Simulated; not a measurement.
# HfRu: how the settings move a relaxation, part 2 of 2

Aim: see which settings change the result for HfRu, by how much, and at what cost.

Reference level DFT, LDA, PAW with the program's default frozen-core files, scalar-relativistic; relaxation of cell and atoms.

**5. Changing settings: scf.algorithm direct_min**

input.yaml reads:

```yaml
crystal:
  lattice:
    - [3.18204293351, 0.0, 0.0]
    - [0.0, 3.18204293351, 0.0]
    - [0.0, 0.0, 3.18204293351]
  atoms:
    - { symbol: Hf, position: [0.0, 0.0, 0.0] }
    - { symbol: Ru, position: [0.5, 0.5, 0.5] }
kpoints:
  mp_grid: { grid: [14, 14, 14] }
scf:
  occupations: { method: fermi_dirac, width: 0.1 }
  algorithm: direct_min
hamiltonian:
  xc: lda
  pseudopotentials: { kind: paw }
relax:
  f_tol: 0.002
  max_steps: 80
  cell: { p_target: 2 }
output:
  forces: true
  stress: true
```

On the command line:

```sh
> dft run input.yaml --threads 1 --pin off --max-ram 2560MiB --backend cpu --events-out ev --progress --plain --runs-dir out
```

Standard output, shortened:

```text
[...]
Pseudopotentials: kind: paw
Pseudopotential: Hf, paw, valence charge 26, recommended cutoff 420 eV (normal), Hf.paw
Pseudopotential: Ru, paw, valence charge 16, recommended cutoff 420 eV (normal), Ru.paw
Functional definition: SPW92
[...]
Crystal: 2 atoms, lattice volume = 32.219 Å³
Basis set: ecut = 420 eV, 619 PW (Γ)
Bands: 26, of which v1, the nominal top of the filled ones, is band 21 counted from 1 (20 counted from 0)
Symmetry: 48 space group operations
Space group: Pm-3m (ITA 221), of the structure as read, at distance tolerance 3.2e-5 Å
k-points: 120 of 2744
[...]
SCF iter   1: F=—  HF=-21236.719108 eV  |F-HF|=—  |Δ(HF+E_count)|=         —  Δρ=1.82e-2  dr2=1.91e-1  ethr=1.77e-3  ⟨swp⟩=5.2  Hψ=11846  notcnv=0
[...]
--- Forces (eV/Å), atoms counted from 1 ---
  atom   1  Hf     0.00000000     0.00000000     0.00000000
  atom   2  Ru    -0.00000000    -0.00000000     0.00000000
[...]
--- Stress (GPa, compression-positive) ---
        2.000668      -0.000000      -0.000000
       -0.000000       2.000668      -0.000000
       -0.000000      -0.000000       2.000668
  P = ⅓ Tr σ = 2.0007 GPa (20.007 kbar)
--- Band table (eV; the first three rows and the last of 120) ---
[... band rows left out ...]
[...]
--- Relaxed structure (4 steps of the walk, 3 accepted, 1 SCFs on fresh bases) ---
  F+E_penalty+E_count = -21236.69273311 eV   max|allowed force component| = 5.128e-30 eV/Å   (the final SCF, on the basis selected at the relaxed cell)
  cell:  # Å, volume = 31.9407 Å³
    - [3.1728385539703536, 9.629649721936178e-35, 4.81482486096809e-35]
    - [0.0, 3.1728385539703536, 0.0]
    - [8.024708101613483e-35, 0.0, 3.1728385539703536]
  atoms:
    - { symbol: Hf, position: [-8.364582328127934e-47, -4.0138527024435674e-48, 6.880890347046115e-48] }
    - { symbol: Ru, position: [0.5, 0.5, 0.5] }
```

It took 89 s on 1 thread of Arm Neoverse V1, shared host; peak memory 0.61 GiB.

With the changed solver the energy agrees within 0.5 meV/atom. Cost: 24 SCF cycles against 39, 89 s against 30 s.

**6. All runs together**

The summary covers parts 1 to 2.

| run | ending | energy change | pressure (GPa) | gap (eV) | force (eV/Å) | cycles | time |
| --- | --- | --- | --- | --- | --- | --- | --- |
| reference | converged | 0 | 2.0 | 0.00 | 0.00 | 39 | 30 s |
| 1: mp_grid.grid [9, 9, 9], ecutwfc 200 eV | not converged | - | - | - | - | 492 | 60 s |
| 2: scf.algorithm direct_min | converged | 0.0 meV/atom | 2.0 | 0.00 | 0.00 | 24 | 89 s |

«scf.algorithm direct_min» leaves the energy as it was. 1 of the 2 altered inputs did not end normally.
